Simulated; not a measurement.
# BeB2: single points about a listed cell

A set of self-consistent runs on BeB2 under random distortions, distortions along a subgroup's directions, swapped elements, distortions that keep the symmetry, to map its energy surface near the listed cell.

Computed with an electronic-structure code (DFT PBEsol, scalar-relativistic, plane waves, PAW, unless a step's input says otherwise).

## 1. Starting point

The structure is hexagonal, space group P6/mmm (No. 191). The conventional cell has a = 2.930 Å, b = 2.930 Å, c = 2.877 Å, α = 90.00°, β = 90.00°, γ = 120.00°. Be (site symmetry 6/mmm) is surrounded by 12 B at 2.22 Å. B (site symmetry -6m2) has 3 B at 1.69 Å and 6 Be at 2.22 Å as nearest neighbours.

As a file:

```
CELL_PARAMETERS angstrom
2.92969 0.00000 0.00000
-1.46485 2.53719 0.00000
0.00000 0.00000 2.87733
ATOMIC_POSITIONS crystal
Be 0.00000 0.00000 0.00000
B 0.33333 0.66667 0.50000
B 0.66667 0.33333 0.50000
```

The structure comes from the Materials Project (structure only).

## 2. Strain and moves within a subgroup

The change: strain xx, yy, zz, yz, xz, xy = +0.1, +0.1, -2.9, +0.0, +0.0, +0.0 %; atoms moved by 0.15 Å root mean square, at most 0.21 Å.

File input.yaml:

```yaml
crystal:
  lattice:
    - [2.9312724809, 0.0, 0.0]
    - [-1.4656362404, 2.5385564339, 0.0]
    - [0.0, 0.0, 2.7925687109]
  atoms:
    - { symbol: Be, position: [0.0, 0.0, -0.0737251778] }
    - { symbol: B, position: [0.33333333, 0.66666667, 0.5368625889] }
    - { symbol: B, position: [0.66666667, 0.33333333, 0.5368625889] }
basis:
  ecutwfc: 420
kpoints:
  mp_grid: { grid: [18, 18, 14] }
hamiltonian:
  xc: pbesol
scf:
  occupations: { method: gaussian, width: 0.1 }
output:
  forces: true
  stress: true
  eigenvalues: true
```

The log of the run, cut to the lines that bear on the results:

```text
Warning: RAYON_NUM_THREADS=1 ignored (pool sized by the plan → 1); use --threads N
[...]
Pseudopotentials: kind: paw
Pseudopotential: Be, paw, valence charge 2, recommended cutoff 420 eV (normal), Be.paw
Pseudopotential: B, paw, valence charge 3, recommended cutoff 420 eV (normal), B.paw
Functional definition: PBEsol
[...]
Crystal: 3 atoms, lattice volume = 20.780 Å³
Basis set: ecut = 420 eV, 405 PW (Γ), exchange–correlation on 40×40×40 points (8 copies of the dense FFT grid, shifted against one another)
Bands: 8, of which v1, the nominal top of the filled ones, is band 4 counted from 1 (3 counted from 0)
Symmetry: 12 space group operations
Space group: P6mm (ITA 183), of the structure as read, at distance tolerance 2.7e-5 Å
k-points: 296 of 4536 (time reversal used)
[...]
SCF iter   1: F=—  HF=-395.269415 eV  |F-HF|=—  |Δ(HF+E_count)|=         —  Δρ=2.82e-3  dr2=1.41e-3  ethr=1.77e-3  ⟨swp⟩=5.0  Hψ=17989  notcnv=0
[...]
SCF iter   6: F=-395.268895 eV  HF=-395.268895 eV  |F-HF|=2.46e-10  |Δ(HF+E_count)|=   2.29e-9  Δρ=1.07e-6  dr2=3.49e-10  ethr=6.74e-11  ⟨swp⟩=1.8  Hψ=8129  notcnv=0
[...]
SCF converged after 6 iterations
Free energy (F): -395.268895 eV
[...]
E sigma→0 (E₀):  -395.267800 eV
Entropy (-TS):   -0.002191 eV (-0.730 meV/atom)
Fermi energy:    9.960840 eV
[...]
--- Forces (eV/Å), atoms counted from 1 ---
  atom   1  Be     0.00000000     0.00000000     0.58371837
  atom   2  B      0.00000000     0.00000000    -0.29184054
  atom   3  B     -0.00000000     0.00000000    -0.29184054
[...]
--- Stress (GPa, compression-positive) ---
        3.764444      -0.000000       0.000000
       -0.000000       3.764444       0.000000
        0.000000       0.000000       9.280438
  P = ⅓ Tr σ = 5.6031 GPa (56.031 kbar)
--- Band table (eV; the first three rows and the last of 296) ---
  k-point 0: bands = ["-4.9121", "8.3994", "9.3835", "9.3835", "12.8407", "12.8407", "14.8012", "18.9704"]
[...]
```

Run time: 3.9 s. Hardware: 1 thread of an Arm CPU, shared host; peak memory 0.34 GiB.

## 3. A distortion of lower symmetry

What differs from the listed cell: strain xx, yy, zz, yz, xz, xy = -1.0, -1.0, -4.0, +0.0, +0.0, +0.0 %; atoms moved by 0.10 Å root mean square, at most 0.12 Å.

File input.yaml:

```yaml
crystal:
  lattice:
    - [2.8991923705, 0.0, 0.0]
    - [-1.4495961852, 2.5107742434, 0.0]
    - [0.0, 0.0, 2.7610618926]
  atoms:
    - { symbol: Be, position: [0.0, 0.0, 0.0] }
    - { symbol: B, position: [0.33333333, 0.66666667, 0.4574347488] }
    - { symbol: B, position: [0.66666667, 0.33333333, 0.5425652512] }
basis:
  ecutwfc: 420
kpoints:
  mp_grid: { grid: [18, 18, 14] }
hamiltonian:
  xc: pbesol
scf:
  occupations: { method: gaussian, width: 0.1 }
output:
  forces: true
  stress: true
  eigenvalues: true
  populations: true
```

The log of the run, cut to the lines that bear on the results:

```text
Warning: RAYON_NUM_THREADS=1 ignored (pool sized by the plan → 1); use --threads N
[...]
[... 4 set-up lines as earlier in the session ...]
[...]
Crystal: 3 atoms, lattice volume = 20.098 Å³
Basis set: ecut = 420 eV, 405 PW (Γ), exchange–correlation on 40×40×40 points (8 copies of the dense FFT grid, shifted against one another)
Bands: 8, of which v1, the nominal top of the filled ones, is band 4 counted from 1 (3 counted from 0)
[... 1 set-up line as earlier in the session ...]
Space group: P-3m1 (ITA 164), of the structure as read, at distance tolerance 2.7e-5 Å
k-points: 458 of 4536
[...]
SCF iter   1: F=—  HF=-395.105621 eV  |F-HF|=—  |Δ(HF+E_count)|=         —  Δρ=3.95e-3  dr2=3.17e-3  ethr=1.77e-3  ⟨swp⟩=5.2  Hψ=27250  notcnv=0
[...]
SCF converged after 6 iterations
Free energy (F): -395.104573 eV
[...]
E sigma→0 (E₀):  -395.103204 eV
Entropy (-TS):   -0.002737 eV (-0.912 meV/atom)
Fermi energy:    10.364722 eV
[...]
--- Forces (eV/Å), atoms counted from 1 ---
  atom   1  Be     0.00000000    -0.00000000     0.00000000
  atom   2  B      0.00000000    -0.00000000     1.88420951
  atom   3  B     -0.00000000     0.00000000    -1.88420951
[...]
--- Stress (GPa, compression-positive) ---
        8.656386      -0.000000       0.000000
       -0.000000       8.656386       0.000000
        0.000000       0.000000       8.107224
  P = ⅓ Tr σ = 8.4733 GPa (84.733 kbar)
--- Band table (eV; the first three rows and the last of 458) ---
  k-point 0: bands = ["-4.6926", "8.5888", "10.0803", "10.0803", "13.5979", "13.5979", "15.5410", "19.7582"]
[...]
--- Löwdin populations: 3 sites ---
  site symbol       q [e]
     0     Be      0.3021
     1      B      3.7600
     2      B      3.7600
  spilling = 0.022245 (of n_electrons = 8.000000)
```

Wall time 5 s (1 thread of an Arm CPU, shared host); peak memory 0.34 GiB.

Site by site:

| atom | Löwdin electrons |
| --- | --- |
| Be1 | 0.30 |
| B2 | 3.76 |
| B3 | 3.76 |

The Löwdin counts miss 0.18 of the 8 electrons, which the atomic orbitals do not span, so they are no charges.

## 4. Strain and moves within a subgroup

What differs from the listed cell: strain xx, yy, zz, yz, xz, xy = -2.1, -0.4, -2.6, +0.0, +0.0, +2.0 %; atoms moved by 0.10 Å root mean square, at most 0.12 Å.

File input.yaml:

```yaml
crystal:
  lattice:
    - [2.8694267156, 0.058593809, 0.0]
    - [-1.3839696307, 2.4974616129, 0.0]
    - [0.0, 0.0, 2.8037903174]
  atoms:
    - { symbol: Be, position: [0.0, 0.0, 0.0067996977] }
    - { symbol: B, position: [0.3472623398, 0.7132375074, 0.4966001511] }
    - { symbol: B, position: [0.6527376602, 0.2867624926, 0.4966001511] }
basis:
  ecutwfc: 420
kpoints:
  mp_grid: { grid: [14, 14, 14] }
hamiltonian:
  xc: pbesol
scf:
  occupations: { method: gaussian, width: 0.1 }
output:
  forces: true
  stress: true
  eigenvalues: true
```

The log of the run, cut to the lines that bear on the results:

```text
Warning: RAYON_NUM_THREADS=1 ignored (pool sized by the plan → 1); use --threads N
[...]
[... 4 set-up lines as earlier in the session ...]
[...]
Crystal: 3 atoms, lattice volume = 20.320 Å³
Basis set: ecut = 420 eV, 405 PW (Γ), exchange–correlation on 40×40×40 points (8 copies of the dense FFT grid, shifted against one another)
Bands: 8, of which v1, the nominal top of the filled ones, is band 4 counted from 1 (3 counted from 0)
Symmetry: 2 space group operations
Space group: P2 (ITA 3), of the structure as read, at distance tolerance 2.7e-5 Å
k-points: 800 of 2744 (time reversal used)
[...]
SCF iter   1: F=—  HF=-394.658651 eV  |F-HF|=—  |Δ(HF+E_count)|=         —  Δρ=5.45e-3  dr2=6.08e-3  ethr=1.77e-3  ⟨swp⟩=5.2  Hψ=48638  notcnv=0
[...]
SCF iter   6: F=-394.656656 eV  HF=-394.656656 eV  |F-HF|=2.26e-11  |Δ(HF+E_count)|=   1.22e-8  Δρ=1.15e-6  dr2=1.03e-10  ethr=3.93e-10  ⟨swp⟩=2.5  Hψ=25001  notcnv=0
[...]
SCF converged after 6 iterations
Free energy (F): -394.656656 eV
[...]
E sigma→0 (E₀):  -394.655654 eV
Entropy (-TS):   -0.002003 eV (-0.668 meV/atom)
Fermi energy:    10.243124 eV
[...]
--- Forces (eV/Å), atoms counted from 1 ---
  atom   1  Be    -0.00000000     0.00000000    -0.08367729
  atom   2  B      0.24579859    -6.73515082     0.04183701
  atom   3  B     -0.24579859     6.73515082     0.04183701
[...]
--- Stress (GPa, compression-positive) ---
       -4.560490      -8.556665       0.000000
       -8.556665      41.452351      -0.000000
        0.000000      -0.000000      13.952965
  P = ⅓ Tr σ = 16.9483 GPa (169.483 kbar)
--- Band table (eV; the first three rows and the last of 800) ---
  k-point 0: bands = ["-4.7881", "7.8020", "8.2168", "11.8134", "12.2326", "14.9634", "16.0644", "19.3785"]
[...]
```

It took 11 s on 1 thread of an Arm CPU, shared host; peak memory 0.47 GiB.

## 5. A random distortion

The change: strain xx, yy, zz, yz, xz, xy = +2.9, +6.4, +3.8, -0.1, +0.4, -0.2 %; atoms moved by 0.25 Å root mean square, at most 0.31 Å.

File input.yaml:

```yaml
crystal:
  lattice:
    - [3.0160284256, -0.0056250057, 0.011660168]
    - [-1.5128856105, 2.7022519234, -0.0082657829]
    - [0.0114517933, -0.0027622416, 2.987910984]
  atoms:
    - { symbol: Be, position: [0.0382455588, -0.050075155, 0.0735089936] }
    - { symbol: B, position: [0.3363856376, 0.6659651055, 0.4331395197] }
    - { symbol: B, position: [0.6253688036, 0.3841100496, 0.4933480113] }
basis:
  ecutwfc: 420
kpoints:
  mp_grid: { grid: [14, 14, 12] }
hamiltonian:
  xc: pbesol
scf:
  occupations: { method: gaussian, width: 0.1 }
output:
  forces: true
  stress: true
  eigenvalues: true
```

The log of the run, cut to the lines that bear on the results:

```text
Warning: RAYON_NUM_THREADS=1 ignored (pool sized by the plan → 1); use --threads N
[...]
[... 4 set-up lines as earlier in the session ...]
[...]
Crystal: 3 atoms, lattice volume = 24.326 Å³
Basis set: ecut = 420 eV, 469 PW (Γ), exchange–correlation on 48×48×40 points (8 copies of the dense FFT grid, shifted against one another)
Bands: 8, of which v1, the nominal top of the filled ones, is band 4 counted from 1 (3 counted from 0)
Symmetry: 1 space group operations
Space group: P1 (ITA 1), of the structure as read, at distance tolerance 2.9e-5 Å
k-points: 1180 of 2352 (time reversal used)
[...]
SCF iter   1: F=—  HF=-394.326515 eV  |F-HF|=—  |Δ(HF+E_count)|=         —  Δρ=4.12e-3  dr2=2.92e-3  ethr=1.77e-3  ⟨swp⟩=5.0  Hψ=74227  notcnv=0
[...]
SCF iter   6: F=-394.325879 eV  HF=-394.325879 eV  |F-HF|=1.52e-8  |Δ(HF+E_count)|=   1.79e-7  Δρ=8.71e-6  dr2=2.17e-8  ethr=1.25e-9  ⟨swp⟩=3.1  Hψ=37735  notcnv=0
[...]
SCF converged after 6 iterations
Free energy (F): -394.325879 eV
[...]
E sigma→0 (E₀):  -394.324604 eV
Entropy (-TS):   -0.002550 eV (-0.850 meV/atom)
Fermi energy:    8.053324 eV
[...]
--- Forces (eV/Å), atoms counted from 1 ---
  atom   1  Be    -0.78527231     0.50893242    -0.64773514
  atom   2  B     -3.70690629     2.03102649     1.09999801
  atom   3  B      4.49217098    -2.53993317    -0.45246175
[...]
--- Stress (GPa, compression-positive) ---
        3.672023     -15.641836      12.887661
      -15.641836     -23.843824      -8.147697
       12.887659      -8.147697      -0.542121
  P = ⅓ Tr σ = -6.9046 GPa (-69.046 kbar)
--- Band table (eV; the first three rows and the last of 1180) ---
  k-point 0: bands = ["-5.5737", "6.0897", "6.3341", "8.6170", "10.3145", "11.5987", "12.9951", "15.5941"]
[...]
```

It took 18 s on 1 thread of an Arm CPU, shared host; peak memory 0.62 GiB.

Sizes of the forces (eV/Å): Be1 1.14, B2 4.37, B3 5.18.

## 6. Substitution of an element: B → Tl, probe on a coarse mesh

The change: Tl takes all sites of B, and lengths are scaled by 1.277 as a first guess of the size; strain xx, yy, zz, yz, xz, xy = -1.9, -1.9, -1.9, +0.0, +0.0, +0.0 %.

File input.yaml:

```yaml
crystal:
  lattice:
    - [3.6699051045, 0.0, 0.0]
    - [-1.8349525522, 3.17823105, 0.0]
    - [0.0, 0.0, 3.6043215456]
  atoms:
    - { symbol: Be, position: [0.0, 0.0, 0.0] }
    - { symbol: Tl, position: [0.33333333, 0.66666667, 0.5] }
    - { symbol: Tl, position: [0.66666667, 0.33333333, 0.5] }
basis:
  ecutwfc: 420
kpoints:
  mp_grid: { grid: [6, 6, 6] }
hamiltonian:
  xc: pbesol
scf:
  occupations: { method: gaussian, width: 0.1 }
output:
  forces: true
  stress: true
  eigenvalues: true
```

The log of the run, cut to the lines that bear on the results:

```text
[...]
SCF converged after 6 iterations
Free energy (F): -22666.033960 eV
[...]
E sigma→0 (E₀):  -22666.032096 eV
Entropy (-TS):   -0.003727 eV (-1.242 meV/atom)
Fermi energy:    18.583126 eV
[...]
--- Forces (eV/Å), atoms counted from 1 ---
  atom   1  Be     0.00000000    -0.00000000     0.00000000
  atom   2  Tl     0.00000000    -0.00000000     0.00000000
  atom   3  Tl    -0.00000000     0.00000000     0.00000000
[...]
--- Stress (GPa, compression-positive) ---
      241.609213       0.000000       0.000000
        0.000000     241.609213       0.000000
        0.000000       0.000000      24.746766
  P = ⅓ Tr σ = 169.3217 GPa (1693.217 kbar)
--- Band table (eV; the first three rows and the last of 28) ---
  k-point 0: bands = ["0.1841", "2.2634", "2.2634", "2.5883", "2.5883", "3.3488", "3.3488", "4.1325", "5.8091", "5.8091", "6.0260", "15.4347", "20.2990", "20.8181", "20.8181", "21.1022", "21.1022", "22.5907"]
[...]
```

It took 1.3 s on 1 thread of an Arm CPU, shared host; peak memory 0.29 GiB.

## 7. One element swapped: B → Tl

input.yaml: that of step 6 with these lines changed.

```diff
@@ -12,3 +12,3 @@
 kpoints:
-  mp_grid: { grid: [6, 6, 6] }
+  mp_grid: { grid: [15, 15, 12] }
 hamiltonian:
@@ -21 +21,2 @@
   eigenvalues: true
+  populations: true
```

The log of the run, cut to the lines that bear on the results:

```text
Warning: RAYON_NUM_THREADS=1 ignored (pool sized by the plan → 1); use --threads N
[...]
[... 2 set-up lines as earlier in the session ...]
Pseudopotential: Tl, paw, valence charge 13, recommended cutoff 420 eV (normal), Tl.paw
[... 1 set-up line as earlier in the session ...]
[...]
Crystal: 3 atoms, lattice volume = 42.040 Å³
Basis set: ecut = 420 eV, 829 PW (Γ), exchange–correlation on 50×50×50 points (8 copies of the dense FFT grid, shifted against one another)
Bands: 18, of which v1, the nominal top of the filled ones, is band 14 counted from 1 (13 counted from 0)
Symmetry: 24 space group operations
Space group: P6/mmm (ITA 191), of the structure as read, at distance tolerance 3.5e-5 Å
k-points: 189 of 2700
[...]
SCF iter   1: F=—  HF=-22666.054973 eV  |F-HF|=—  |Δ(HF+E_count)|=         —  Δρ=9.88e-3  dr2=4.88e-2  ethr=1.77e-3  ⟨swp⟩=8.1  Hψ=23245  notcnv=0
[...]
SCF converged after 6 iterations
Free energy (F): -22666.041355 eV
[...]
E sigma→0 (E₀):  -22666.039541 eV
Entropy (-TS):   -0.003627 eV (-1.209 meV/atom)
Fermi energy:    18.599499 eV
[...]
--- Forces (eV/Å), atoms counted from 1 ---
  atom   1  Be     0.00000000    -0.00000000     0.00000000
  atom   2  Tl     0.00000000    -0.00000000     0.00000000
  atom   3  Tl    -0.00000000     0.00000000     0.00000000
[...]
--- Stress (GPa, compression-positive) ---
      243.402905       0.000000       0.000000
        0.000000     243.402905       0.000000
        0.000000       0.000000      22.396392
  P = ⅓ Tr σ = 169.7341 GPa (1697.341 kbar)
--- Band table (eV; the first three rows and the last of 189) ---
  k-point 0: bands = ["0.1947", "2.2782", "2.2782", "2.5889", "2.5889", "3.3642", "3.3642", "4.1250", "5.8096", "5.8096", "6.0195", "15.4363", "20.3018", "20.8193", "20.8193", "21.1028", "21.1028", "22.5961"]
[...]
--- Löwdin populations: 3 sites ---
  site symbol       q [e]
     0     Be      0.6947
     1     Tl     13.4555
     2     Tl     13.4555
  spilling = 0.014082 (of n_electrons = 28.000000)
```

Run time: 8.4 s. Hardware: 1 thread of an Arm CPU, shared host; peak memory 0.37 GiB.

Per atom:

| atom | Löwdin electrons |
| --- | --- |
| Be1 | 0.69 |
| Tl2 | 13.46 |
| Tl3 | 13.46 |

The Löwdin counts miss 0.39 of the 28 electrons, which the atomic orbitals do not span, so they are no charges.

## 8. Strain and moves within the space group

What differs from the listed cell: strain xx, yy, zz, yz, xz, xy = -0.6, -0.6, -9.6, +0.0, +0.0, +0.0 %.

File input.yaml:

```yaml
crystal:
  lattice:
    - [2.9135478537, 0.0, 0.0]
    - [-1.4567739268, 2.5232064565, 0.0]
    - [0.0, 0.0, 2.6025207342]
  atoms:
    - { symbol: Be, position: [0.0, 0.0, 0.0] }
    - { symbol: B, position: [0.33333333, 0.66666667, 0.5] }
    - { symbol: B, position: [0.66666667, 0.33333333, 0.5] }
basis:
  ecutwfc: 420
kpoints:
  mp_grid: { grid: [18, 18, 14] }
hamiltonian:
  xc: pbesol
scf:
  occupations: { method: gaussian, width: 0.1 }
output:
  forces: true
  stress: true
  eigenvalues: true
```

The log of the run, cut to the lines that bear on the results:

```text
Warning: RAYON_NUM_THREADS=1 ignored (pool sized by the plan → 1); use --threads N
[...]
[... 4 set-up lines as earlier in the session ...]
[...]
Crystal: 3 atoms, lattice volume = 19.132 Å³
Basis set: ecut = 420 eV, 381 PW (Γ), exchange–correlation on 40×40×36 points (8 copies of the dense FFT grid, shifted against one another)
Bands: 8, of which v1, the nominal top of the filled ones, is band 4 counted from 1 (3 counted from 0)
[... 1 set-up line as earlier in the session ...]
Space group: P6/mmm (ITA 191), of the structure as read, at distance tolerance 2.7e-5 Å
k-points: 296 of 4536
[...]
SCF iter   1: F=—  HF=-395.195492 eV  |F-HF|=—  |Δ(HF+E_count)|=         —  Δρ=3.44e-3  dr2=2.10e-3  ethr=1.77e-3  ⟨swp⟩=5.2  Hψ=17405  notcnv=0
[...]
SCF iter   6: F=-395.194838 eV  HF=-395.194838 eV  |F-HF|=5.91e-12  |Δ(HF+E_count)|=  2.19e-11  Δρ=2.00e-7  dr2=9.41e-12  ethr=8.01e-12  ⟨swp⟩=1.6  Hψ=7923  notcnv=0
[...]
SCF converged after 6 iterations
Free energy (F): -395.194838 eV
[...]
E sigma→0 (E₀):  -395.193631 eV
Entropy (-TS):   -0.002414 eV (-0.805 meV/atom)
Fermi energy:    11.338831 eV
[...]
--- Forces (eV/Å), atoms counted from 1 ---
  atom   1  Be    -0.00000000     0.00000000     0.00000000
  atom   2  B      0.00000000     0.00000000     0.00000000
  atom   3  B     -0.00000000    -0.00000000    -0.00000000
[...]
--- Stress (GPa, compression-positive) ---
        7.071454       0.000000       0.000000
        0.000000       7.071454       0.000000
        0.000000       0.000000      29.971817
  P = ⅓ Tr σ = 14.7049 GPa (147.049 kbar)
--- Band table (eV; the first three rows and the last of 296) ---
  k-point 0: bands = ["-4.4570", "10.1961", "10.1961", "10.2453", "13.5216", "13.5216", "19.0359", "19.7236"]
[...]
```

It took 2.4 s on 1 thread of an Arm CPU, shared host; peak memory 0.31 GiB.

## 9. All points side by side

| step | case | energy (meV/atom) | pressure (GPa) | largest force (eV/Å) | gap on the mesh (eV) |
| --- | --- | --- | --- | --- | --- |
| 2 | strain and moves within a subgroup | +0.0 | 5.6 | 0.58 | 0.00 |
| 3 | a distortion of lower symmetry | +54.9 | 8.5 | 1.88 | 0.00 |
| 4 | strain and moves within a subgroup | +204.0* | 16.9 | 6.74 | 0.00 |
| 5 | a random distortion | +314.4* | -6.9 | 5.18 | 0.00 |
| 7 | one element swapped: B → Tl | n/a | 169.7 | 0.00 | 0.00 |
| 8 | strain and moves within the space group | +24.7 | 14.7 | 0.00 | 0.00 |

Energies are counted from step 2, with the smearing taken to zero; a star marks another k mesh, which blurs the difference by a few meV. Other atoms or functionals have another zero of energy (n/a). A gap of 0.00 means a metal on the mesh.

What this shows: Among the distorted cells of the listed formula and level the largest force, 6.74 eV/Å, acts on B2 in step 4. The distorted cells of the listed formula and level are metallic on the mesh. After the swap in step 7 the pressure is 169.7 GPa, so the guessed size was too small. Spin-orbit coupling is left out, which matters for the bands of Tl.
